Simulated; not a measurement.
**GePH (singlet): correlated methods under varied settings at a displaced geometry (v2)**

What do other methods and options give for GePH (singlet) at this geometry, and how long do they take?

Method: the settings change from run to run; program: unnamed code, Gaussian basis.

15 further runs of the same task are left out: 9 that didn't finish, 6 set aside as unsound or not needed.

## 1. The system

The geometry is a PBE0/def2-TZVP stationary point (not a proven minimum) with its atoms shifted at random (size 0.100 Å). No spin-orbit coupling is included. The filled d shell of Ge may be among the frozen orbitals whatever the setting's name suggests; the logs give the count.

3 atoms, charge 0, spin multiplicity 1.

Atoms are counted from 1 here; the program's logs count them from 0.

Bond lengths: Ge1–P2 2.121 Å, P2–H3 1.441 Å. Angles: Ge1–P2–H3 66.3°.

As a file:

```mol
GeHP
  3D, bonds by distance, orders not assigned

  3  2  0  0  0  0  0  0  0  0999 V2000
    0.0497    0.0010    0.6411 Ge  0  0
   -0.1152   -0.0441   -1.4734 P   0  0
   -0.0386    1.2873   -0.9271 H   0  0
  1  2  8  0
  2  3  8  0
M  END
```

## 2. CASSCF(10,6)/cc-pVDZ

in.yaml

```yaml
crystal:
  periodic: [false, false, false]
  atoms:
    - {symbol: Ge, position_ang: [0.049662, 0.000955, 0.641122]}
    - {symbol: P, position_ang: [-0.115212, -0.044131, -1.473398]}
    - {symbol: H, position_ang: [-0.038592, 1.287343, -0.927056]}
basis:
  gaussian: {orbitals: cc-pVDZ}
correlation: {active_space: {window: {electrons: 10, orbitals: 6}}}
```

Started as:

```bash
$ dft run in.yaml --threads 1 --pin off --events-out ev --progress --plain --max-ram 2393MiB
```

Standard output:

```text
Functional definition: HF
  name "HF"
  cite "Fock, Z. Phys. 61, 126 (1930) doi:10.1007/BF01340294"
  parent pbe
  exchange = exact_x
  correlation = 0
566 factors; integrals over basis functions are off by at most 1.0e-3 eV
mean field evaluation 1: about -65758.6786 eV, gradient 1.4e1 eV
mean field evaluation 2: about -65758.6837 eV, gradient 1.4e1 eV
mean field evaluation 4: about -65759.6112 eV, gradient 1.5e0 eV
mean field evaluation 8: about -65759.6342 eV, gradient 1.1e-3 eV
mean field -65759.63420908 eV, -2416.6219837026 hartree, gradient 2.1e-6 eV, S^2 0.000000; 0 other end points of the search recorded, 0 dependent functions left out
reference -65759.63420908 eV, -2416.6219837026 hartree; 24, 24 occupied and 26, 26 virtual orbitals, 566 factors
state -65760.22348433 eV, -2416.6436391687 hartree
Total energy: -65760.22348433 eV, -2416.6436391687 hartree
```

Run time: 4.7 s. Hardware: 1 thread of Arm Neoverse V2, shared host.

From the report: 36 determinants; active occupations 2.00, 2.00, 2.00, 1.99, 1.91, 0.10.

## 3. CCSD on RHF/def2-SVP

Edit in.yaml of step 2 so:

```diff
@@ -7,3 +7,7 @@
 basis:
-  gaussian: {orbitals: cc-pVDZ}
-correlation: {active_space: {window: {electrons: 10, orbitals: 6}}}
+  gaussian: {orbitals: def2-SVP}
+magnetization: {spin_polarized: false}
+correlation: {method: ccsd, electrons: outside_noble_gas}
+accuracy: high
+scf: {omitted_lower_state_checks: [cluster_reference]}
+output: {forces: true}
```

Launched as before.

Standard output, cut to the lines that bear on the results:

```text
Functional definition: HF
  name "HF"
  cite "Fock, Z. Phys. 61, 126 (1930) doi:10.1007/BF01340294"
  parent pbe
[...]
990 factors; integrals over basis functions are off by at most 4.3e-9 eV
[...]
mean field -65750.32055569 eV, -2416.2797132535 hartree, gradient 6.8e-9 eV, S^2 0.000000; 0 other end points of the search recorded, 0 dependent functions left out; unrestricted orbitals would lower it
19 core orbitals not correlated: weight in the atoms' cores, before any rotation towards them, 0.999 or more for the frozen orbitals, at most 0.000 for the correlated occupied ones
reference -65750.32055569 eV, -2416.2797132535 hartree; 5, 5 occupied and 31, 31 virtual orbitals, 990 factors
second order -5.26202571 eV of doubles, -0.00000000 eV of singles
cycle   1  -5.69715016 eV  change   -4.4e-1 eV  update   8.5e-2
[...]
cycle  25  -5.99014459 eV  change   3.8e-10 eV  update  4.3e-10
[...]
Total energy: -65756.31070028 eV, -2416.4998470071 hartree
Atom 0 at     0.049662     0.000955     0.641122 Å, force     0.043253    -0.055865     0.577259 eV/Å
Atom 1 at    -0.115212    -0.044131    -1.473398 Å, force    -0.066893    -0.500601    -0.697326 eV/Å
Atom 2 at    -0.038592     1.287343    -0.927056 Å, force     0.023640     0.556466     0.120067 eV/Å
Dipole moment:     0.015555    -0.000299     0.201008 e Å
Checks for a lower state left out: cluster_reference
```

Wall time 3.1 s (1 thread of Arm Neoverse V2, shared host).

From the report: correlation -5.9901 eV; T1 0.020; largest double amplitude 0.14.

## 4. CCSDT on UHF/6-31G

in.yaml

```yaml
crystal:
  periodic: [false, false, false]
  atoms:
    - {symbol: Ge, position_ang: [0.049662, 0.000955, 0.641122]}
    - {symbol: P, position_ang: [-0.115212, -0.044131, -1.473398]}
    - {symbol: H, position_ang: [-0.038592, 1.287343, -0.927056]}
basis:
  gaussian: {orbitals: 6-31G}
magnetization: {spin_polarized: true, initial_magnetization: 0}
correlation: {method: ccsdt, electrons: outside_noble_gas}
output: {forces: true}
```

Launched as before.

Standard output, cut to the lines that bear on the results:

```text
Functional definition: HF
  name "HF"
  cite "Fock, Z. Phys. 61, 126 (1930) doi:10.1007/BF01340294"
  parent pbe
[...]
754 factors; integrals over basis functions are off by at most 1.2e-7 eV
[...]
mean field -65749.44558035 eV, -2416.2475585031 hartree, gradient 2.9e-6 eV, S^2 0.275146; 14 other end points of the search recorded, 0 dependent functions left out
determinant -65749.44558035 eV, -2416.2475585031 hartree, with singles and doubles -65752.86649202 eV, -2416.3732746881 hartree
determinant -65747.55692791 eV, -2416.1781518059 hartree, with singles and doubles -65750.15860296 eV, -2416.2737616008 hartree
determinant -65747.29238051 eV, -2416.1684298682 hartree, with singles and doubles -65750.30075302 eV, -2416.2789855188 hartree
determinant -65746.89392262 eV, -2416.1537868110 hartree, with singles and doubles -65749.68079167 eV, -2416.2562023595 hartree
[...]
determinant -65749.40716196 eV, -2416.2461466533 hartree, with singles and doubles -65752.87236737 eV, -2416.3734906034 hartree
19 core orbitals not correlated: weight in the atoms' cores, before any rotation towards them, 0.998 or more for the frozen orbitals, at most 0.001 for the correlated occupied ones
reference -65749.40716196 eV, -2416.2461466533 hartree; 5, 5 occupied and 20, 20 virtual orbitals, 754 factors
second order -3.00722488 eV of doubles, -0.00000000 eV of singles
cycle   1  -3.23964799 eV  change   -2.3e-1 eV  update   1.0e-1
[...]
cycle  15  -3.61204872 eV  change   -1.4e-7 eV  update   6.4e-7
[...]
Total energy: -65753.01921069 eV, -2416.3788869956 hartree
Atom 0 at     0.049662     0.000955     0.641122 Å, force     0.202690    -0.196300     2.683323 eV/Å
Atom 1 at    -0.115212    -0.044131    -1.473398 Å, force    -0.256415    -1.278985    -2.886069 eV/Å
Atom 2 at    -0.038592     1.287343    -0.927056 Å, force     0.053725     1.475284     0.202746 eV/Å
Dipole moment:     0.024367    -0.022300     0.322155 e Å
```

It took 23 s on 1 thread of Arm Neoverse V2, shared host; peak memory 0.32 GiB.

From the report: ⟨S²⟩ of the determinant 0.000 (pure singlet: 0.00); correlation -3.6120 eV; T1 0.021; largest double amplitude 0.16.

## 5. CCSDT(Q)/B/6-31G

Edit in.yaml of step 4 so:

```diff
@@ -9,3 +9,4 @@
 magnetization: {spin_polarized: true, initial_magnetization: 0}
-correlation: {method: ccsdt, electrons: outside_noble_gas}
+hamiltonian: {xc: {name: PBE}}
+correlation: {method: ccsdt_q_b, electrons: outside_noble_gas, diis_vectors: 4}
 output: {forces: true}
```

The command is unchanged.

Standard output, cut to the lines that bear on the results:

```text
Functional definition: PBE
  name "PBE"
  cite "Perdew, Burke & Ernzerhof, Phys. Rev. Lett. 77, 3865 (1996) doi:10.1103/PhysRevLett.77.3865"
  parent pbe
[...]
754 factors; integrals over basis functions are off by at most 1.2e-7 eV
[...]
mean field -65798.39120582 eV, -2418.0462770623 hartree, gradient 2.5e-6 eV, S^2 0.000000; 0 other end points of the search recorded, 0 dependent functions left out
19 core orbitals not correlated: weight in the atoms' cores, before any rotation towards them, 0.998 or more for the frozen orbitals, at most 0.001 for the correlated occupied ones
reference -65748.91431828 eV, -2416.2280349822 hartree; 5, 5 occupied and 20, 20 virtual orbitals, 754 factors
second order -3.28235694 eV of doubles, -0.26419929 eV of singles
cycle   1  -3.52128198 eV  change    5.3e-3 eV  update   1.1e-1
[...]
cycle  16  -3.91357556 eV  change   -2.0e-7 eV  update   6.6e-7
perturbative correction -0.01792113 eV, -0.0006585893 hartree
[...]
Total energy: -65752.84581497 eV, -2416.3725148205 hartree
Atom 0 at     0.049662     0.000955     0.641122 Å, force     0.207984    -0.198623     2.752468 eV/Å
Atom 1 at    -0.115212    -0.044131    -1.473398 Å, force    -0.262139    -1.292254    -2.955581 eV/Å
Atom 2 at    -0.038592     1.287343    -0.927056 Å, force     0.054155     1.490877     0.203113 eV/Å
Dipole moment:     0.023882    -0.022304     0.315892 e Å
```

Wall time 38 s (1 thread of Arm Neoverse V2, shared host); peak memory 0.52 GiB.

From the report: ⟨S²⟩ of the determinant 0.000 (pure singlet: 0.00); correlation -3.9315 eV; T1 0.020; largest double amplitude 0.16. The orbitals are Kohn-Sham ones, so correlation energy and T1 don't compare with those on Hartree-Fock orbitals.

## 6. All runs side by side

```csv
level,correlated,functions,energy (eV),time
"CASSCF(10,6)/cc-pVDZ",,50,-65760.2235,4.7 s
CCSD on RHF/def2-SVP,outside noble gas,55,-65756.3107,3.1 s
CCSDT on UHF/6-31G,outside noble gas,44,-65753.0192,23 s
CCSDT(Q)/B/6-31G (on PBE orbitals),outside noble gas,44,-65752.8458,38 s
```

## 7. What came out

| quantity | value |
| --- | --- |
| runs | 4 |
| quickest | CCSD on RHF/def2-SVP, 3.1 s |
| slowest | CCSDT(Q)/B/6-31G (on PBE orbitals), 38 s |

In words: Total energies in different bases, with other cores or another treatment of relativity can't be set against each other. CCSDT(Q)/B/6-31G (on PBE orbitals) took 12 times as long as CCSD on RHF/def2-SVP; the jobs differ in more than the method.
